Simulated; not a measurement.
# CH₃Cl₂GaSe: one molecule under many settings, part 2 of 2

Gaussian basis; the settings change from run to run. Earlier steps stand in the parts before.

## Step 6: B97M-V/def2-TZVPP

Set apart from the defaults: atoms shaken by 0.15 Å.

Input file in.yaml:

```yaml
crystal:
  periodic: [false, false, false]
  atoms:
    - {symbol: C, position_ang: [-0.527019, -0.789377, 1.069320]}
    - {symbol: Se, position_ang: [0.967186, 0.340849, 1.220354]}
    - {symbol: Ga, position_ang: [0.952136, 0.734166, -1.005325]}
    - {symbol: Cl, position_ang: [-0.344760, -0.087055, -2.339133]}
    - {symbol: Cl, position_ang: [1.837485, 2.691606, -1.838040]}
    - {symbol: H, position_ang: [-0.515458, -1.970965, 0.294332]}
    - {symbol: H, position_ang: [-0.678841, -1.046160, 2.189581]}
    - {symbol: H, position_ang: [-1.350609, -0.631431, 0.923812]}
basis:
  gaussian: {orbitals: def2-TZVPP}
hamiltonian: {xc: {name: B97M-V}}
output: {forces: true}
```

Launch:

```bash
$ dft run in.yaml --threads 4 --pin off --events-out ev --progress --plain --max-ram 11315MiB
```

Output, shortened:

```text
Functional definition: B97M-V
  name "B97M-V"
  cite "Mardirossian & Head-Gordon, J. Chem. Phys. 142, 074111 (2015) doi:10.1063/1.4907719"
  cite "Becke, J. Chem. Phys. 107, 8554 (1997) doi:10.1063/1.475007"
  cite "Vydrov & Van Voorhis, J. Chem. Phys. 133, 244103 (2010) doi:10.1063/1.3521275"
  # Of w^i u^j: cxij and so on, Table III.
[...]
  gx(w, u) = cx00 + cx01*u + cx02*u^2 + (cx10 + cx11*u)*w
  gss(w, u) = css00 + css02*u^2 + css10*w + (css32*w^3 + css42*w^4)*u^2
  gos(w, u) = cos00 + cos01*u + cos03*u^3 + cos10*w + cos32*w^3*u^2
[...]
      + integral(e_c_pw_mod_opposite_spin*gos(b97_w_opposite, b97_u_opposite)) + vv10(b, c)
1700 factors; their error is unknown
[...]
mean field -143832.42110090 eV, -5285.7439823413 hartree, gradient 3.9e-5 eV, S^2 0.000000; 0 other end points of the search recorded, 0 dependent functions left out
[...]
reference -143832.42115968 eV, -5285.7439845015 hartree; 54, 54 occupied and 199, 199 virtual orbitals, 1700 factors
Total energy: -143832.42115968 eV, -5285.7439845015 hartree
Atom 0 at    -0.527019    -0.789377     1.069320 Å, force    13.588716    -8.766691     4.004465 eV/Å
Atom 1 at     0.967186     0.340849     1.220354 Å, force     0.333901     0.349369    -0.344696 eV/Å
Atom 2 at     0.952136     0.734166    -1.005325 Å, force     1.523045     2.931172    -0.068132 eV/Å
Atom 3 at    -0.344760    -0.087055    -2.339133 Å, force    -1.050894    -0.937279    -1.172260 eV/Å
Atom 4 at     1.837485     2.691606    -1.838040 Å, force    -0.425717    -1.519420     0.627032 eV/Å
Atom 5 at    -0.515458    -1.970965     0.294332 Å, force     0.737219     3.361953     2.603155 eV/Å
Atom 6 at    -0.678841    -1.046160     2.189581 Å, force     0.728333    -0.563276    -1.690203 eV/Å
Atom 7 at    -1.350609    -0.631431     0.923812 Å, force   -15.434602     5.144172    -3.959360 eV/Å
Dipole moment:    -0.229082    -0.521900     0.456378 e Å
```

It took 21 s on 4 threads of Arm Neoverse V1, shared host; peak memory 0.52 GiB.

Largest force 16.744 eV/Å, dipole 3.51 D.

## Step 7: r2SCAN50/STO-3G

Options: D3(BJ) with three-body dispersion.

Input file in.yaml:

```yaml
crystal:
  periodic: [false, false, false]
  atoms:
    - {symbol: C, position_ang: [-0.550592, -0.885069, 1.082795]}
    - {symbol: Se, position_ang: [0.703153, 0.623047, 1.129961]}
    - {symbol: Ga, position_ang: [0.720933, 1.097456, -1.111044]}
    - {symbol: Cl, position_ang: [-0.450979, -0.047872, -2.480706]}
    - {symbol: Cl, position_ang: [1.892295, 2.680097, -1.915384]}
    - {symbol: H, position_ang: [-0.153726, -1.688921, 0.469053]}
    - {symbol: H, position_ang: [-0.642804, -1.217484, 2.115363]}
    - {symbol: H, position_ang: [-1.518291, -0.561253, 0.709962]}
basis:
  gaussian: {orbitals: STO-3G}
hamiltonian: {xc: {name: r2SCAN50}, dispersion: d3bjatm}
```

Same command.

Output, shortened:

```text
Functional definition: r2SCAN50
  name "r2SCAN50"
  cite "Bursch, Neugebauer, Ehlert & Grimme, J. Chem. Phys. 156, 134105 (2022) doi:10.1063/5.0086040"
  cite "Furness, Kaplan, Ning, Perdew & Sun, J. Phys. Chem. Lett. 11, 8208 (2020) doi:10.1021/acs.jpclett.0c02405"
  cite "Furness, Kaplan, Ning, Perdew & Sun, J. Phys. Chem. Lett. 11, 9248 (2020) doi:10.1021/acs.jpclett.0c03077"
  parent r2scan
[...]
668 factors; integrals over basis functions are off by at most 2.5e-5 eV
[...]
mean field -142246.24232901 eV, -5227.4529876250 hartree, gradient 4.3e-5 eV, S^2 0.000000; 0 other end points of the search recorded, 0 dependent functions left out
reference -142246.24233243 eV, -5227.4529877507 hartree; 54, 54 occupied and 8, 8 virtual orbitals, 668 factors
Total energy: -142246.34412270 eV, -5227.4567284742 hartree
```

It took 2.1 s on 4 threads of Arm Neoverse V1, shared host.

## Step 8: wB97X-V/cc-pVTZ-DK

Edit in.yaml of step 7 so:

```diff
@@ -12,3 +12,4 @@
 basis:
-  gaussian: {orbitals: STO-3G}
-hamiltonian: {xc: {name: r2SCAN50}, dispersion: d3bjatm}
+  gaussian: {orbitals: cc-pVTZ-DK}
+hamiltonian: {xc: {name: wB97X-V}}
+output: {forces: true}
```

Launched as before.

Output, shortened:

```text
Functional definition: wB97X-V
  name "wB97X-V"
  cite "Mardirossian & Head-Gordon, Phys. Chem. Chem. Phys. 16, 9904 (2014) doi:10.1039/C3CP54374A"
  cite "Becke, J. Chem. Phys. 107, 8554 (1997) doi:10.1063/1.475007"
  cite "Vydrov & Van Voorhis, J. Chem. Phys. 133, 244103 (2010) doi:10.1063/1.3521275"
[...]
      + integral(e_c_pw_opposite_spin*poly(b97_u_opposite, cos0, cos1)) + vv10(b, c)
1736 factors; their error is unknown
311 factors; integrals over basis functions are off by at most 3.0e-5 eV
[...]
mean field -145217.32483743 eV, -5336.6382559376 hartree, gradient 8.5e-5 eV, S^2 0.000000; 0 other end points of the search recorded, 0 dependent functions left out
[...]
reference -145217.32483545 eV, -5336.6382558648 hartree; 54, 54 occupied and 172, 172 virtual orbitals, 1736 factors
Total energy: -145217.32483545 eV, -5336.6382558648 hartree
Relativity: scalar
Atom 0 at    -0.550592    -0.885069     1.082795 Å, force     0.044558     0.054852    -0.009384 eV/Å
Atom 1 at     0.703153     0.623047     1.129961 Å, force    -0.009032     0.034946    -0.230824 eV/Å
Atom 2 at     0.720933     1.097456    -1.111044 Å, force    -0.010953    -0.039231     0.126658 eV/Å
Atom 3 at    -0.450979    -0.047872    -2.480706 Å, force     0.076895     0.077235     0.080660 eV/Å
Atom 4 at     1.892295     2.680097    -1.915384 Å, force    -0.077202    -0.101736     0.040825 eV/Å
Atom 5 at    -0.153726    -1.688921     0.469053 Å, force    -0.000180    -0.015044    -0.008988 eV/Å
Atom 6 at    -0.642804    -1.217484     2.115363 Å, force    -0.006411    -0.008494     0.007195 eV/Å
Atom 7 at    -1.518291    -0.561253     0.709962 Å, force    -0.017675    -0.002528    -0.006142 eV/Å
Dipole moment:    -0.196790    -0.317042     0.391895 e Å
```

It took 18 s on 4 threads of Arm Neoverse V1, shared host; peak memory 1.2 GiB.

Largest force 0.234 eV/Å, dipole 2.60 D.

## Step 9: wB97X-V/cc-pVTZ

Set apart from the defaults: atoms shaken by 0.08 Å.

Input file in.yaml:

```yaml
crystal:
  periodic: [false, false, false]
  atoms:
    - {symbol: C, position_ang: [-0.582215, -0.757957, 1.023893]}
    - {symbol: Se, position_ang: [0.799318, 0.698762, 1.168722]}
    - {symbol: Ga, position_ang: [0.546877, 1.163160, -1.154235]}
    - {symbol: Cl, position_ang: [-0.505374, -0.104514, -2.546194]}
    - {symbol: Cl, position_ang: [1.855692, 2.596656, -1.911660]}
    - {symbol: H, position_ang: [-0.055859, -1.746247, 0.518970]}
    - {symbol: H, position_ang: [-0.676935, -1.180934, 2.087860]}
    - {symbol: H, position_ang: [-1.540307, -0.465828, 0.596761]}
basis:
  gaussian: {orbitals: cc-pVTZ}
hamiltonian: {xc: {name: wB97X-V}}
output: {forces: true}
```

Same command.

Output, shortened:

```text
Functional definition: wB97X-V
  name "wB97X-V"
  cite "Mardirossian & Head-Gordon, Phys. Chem. Chem. Phys. 16, 9904 (2014) doi:10.1039/C3CP54374A"
  cite "Becke, J. Chem. Phys. 107, 8554 (1997) doi:10.1063/1.475007"
  cite "Vydrov & Van Voorhis, J. Chem. Phys. 133, 244103 (2010) doi:10.1063/1.3521275"
[...]
      + integral(e_c_pw_opposite_spin*poly(b97_u_opposite, cos0, cos1)) + vv10(b, c)
1723 factors; their error is unknown
313 factors; integrals over basis functions are off by at most 2.8e-5 eV
[...]
mean field -143851.42712131 eV, -5286.4424407088 hartree, gradient 5.2e-5 eV, S^2 0.000000; 0 other end points of the search recorded, 0 dependent functions left out
[...]
reference -143851.42711930 eV, -5286.4424406351 hartree; 54, 54 occupied and 172, 172 virtual orbitals, 1723 factors
Total energy: -143851.42711930 eV, -5286.4424406351 hartree
Atom 0 at    -0.582215    -0.757957     1.023893 Å, force     2.354514    -3.460152     1.244178 eV/Å
Atom 1 at     0.799318     0.698762     1.168722 Å, force    -1.276521    -0.405767    -1.510425 eV/Å
Atom 2 at     0.546877     1.163160    -1.154235 Å, force     0.118941    -1.001651     1.065291 eV/Å
Atom 3 at    -0.505374    -0.104514    -2.546194 Å, force     0.087229     0.369116     0.397335 eV/Å
Atom 4 at     1.855692     2.596656    -1.911660 Å, force     0.367570     0.682108    -0.453990 eV/Å
Atom 5 at    -0.055859    -1.746247     0.518970 Å, force    -1.582324     2.813641     0.632143 eV/Å
Atom 6 at    -0.676935    -1.180934     2.087860 Å, force    -0.321976     1.057186    -1.361402 eV/Å
Atom 7 at    -1.540307    -0.465828     0.596761 Å, force     0.252567    -0.054482    -0.013130 eV/Å
Dipole moment:    -0.259754    -0.204765     0.308832 e Å
```

Run time: 18 s. Hardware: 4 threads of Arm Neoverse V1, shared host; peak memory 1.2 GiB.

Largest force 4.366 eV/Å, dipole 2.17 D.

## Step 10: PBE/def2-mTZVP

Input file in.yaml:

```yaml
crystal:
  periodic: [false, false, false]
  atoms:
    - {symbol: C, position_ang: [-0.550592, -0.885069, 1.082795]}
    - {symbol: Se, position_ang: [0.703153, 0.623047, 1.129961]}
    - {symbol: Ga, position_ang: [0.720933, 1.097456, -1.111044]}
    - {symbol: Cl, position_ang: [-0.450979, -0.047872, -2.480706]}
    - {symbol: Cl, position_ang: [1.892295, 2.680097, -1.915384]}
    - {symbol: H, position_ang: [-0.153726, -1.688921, 0.469053]}
    - {symbol: H, position_ang: [-0.642804, -1.217484, 2.115363]}
    - {symbol: H, position_ang: [-1.518291, -0.561253, 0.709962]}
basis:
  gaussian: {orbitals: def2-mTZVP}
hamiltonian: {xc: {name: PBE}}
```

The command is unchanged.

Output:

```text
Functional definition: PBE
  name "PBE"
  cite "Perdew, Burke & Ernzerhof, Phys. Rev. Lett. 77, 3865 (1996) doi:10.1103/PhysRevLett.77.3865"
  parent pbe
  parameter kappa = 0.804
  parameter beta = 0.06672455060314922
  exchange = pbe_x(kappa = kappa, mu = beta*pi^2/3)
  correlation = pbe_c(beta = beta)
1519 factors; their error is unknown
mean field evaluation 1: about -143825.1145 eV, gradient 6.9e1 eV
mean field evaluation 2: about -143804.6368 eV, gradient 1.1e2 eV
mean field evaluation 4: about -143834.1674 eV, gradient 9.5e0 eV
mean field evaluation 8: about -143834.4015 eV, gradient 2.0e-1 eV
mean field evaluation 16: about -143834.3216 eV, gradient 2.4e-4 eV
mean field -143834.32161701 eV, -5285.8138250202 hartree, gradient 4.0e-5 eV, S^2 0.000000; 0 other end points of the search recorded, 0 dependent functions left out
reference -143834.32165934 eV, -5285.8138265758 hartree; 54, 54 occupied and 90, 90 virtual orbitals, 1519 factors
Total energy: -143834.32165934 eV, -5285.8138265758 hartree
```

It took 1.9 s on 4 threads of Arm Neoverse V1, shared host.

## Step 11: All runs side by side

```
                level  charge  multiplicity  geometry  functions  energy (eV)   time
PBE-QIDH/ANO-RCC-VTZP       1             2    shaken        226  -145174.651   36 s
     wB97X/def2-TZVPP       0             1   relaxed        253  -143866.209   11 s
    LC-wPBE/def2-TZVP       0             1    shaken        219  -143838.443    5 s
      PBE0-DH/cc-pVDZ       0             1   relaxed        119  -143829.848  9.5 s
    B97M-V/def2-TZVPP       0             1    shaken        253  -143832.421   21 s
      r2SCAN50/STO-3G       0             1   relaxed         62  -142246.344  2.1 s
   wB97X-V/cc-pVTZ-DK       0             1   relaxed        226  -145217.325   18 s
      wB97X-V/cc-pVTZ       0             1    shaken        226  -143851.427   18 s
       PBE/def2-mTZVP       0             1   relaxed        144  -143834.322  1.9 s
```

## Step 12: Summary of results

This closing draws on all 2 parts.

| quantity | value |
| --- | --- |
| runs | 9 |
| quickest | PBE/def2-mTZVP, 1.9 s |
| slowest | PBE-QIDH/ANO-RCC-VTZP, 36 s |
| spread of total energies, same state and geometry | 2971.0 eV |
| dipole, same state and geometry | 2.57 to 2.64 D |

What this shows: PBE-QIDH/ANO-RCC-VTZP took 19 times as long as PBE/def2-mTZVP. The jobs differ in tasks and options as well as level. The totals spread over 2971 eV; they can't be compared across methods or bases. Some of these runs are scalar-relativistic and others not, which shifts the totals of all-electron atoms past neon by several eV an atom and more; core potentials, where a basis has them, take the core out of the total altogether. At the PBE0-D4/def2-TZVP geometry and in the same state, the sound runs without point charges leave forces up to 0.28 eV/Å (PBE0-DH/cc-pVDZ), against 16.7 eV/Å where the atoms were moved. At that geometry and state the dipole changes by 3 % between the lowest and highest value.
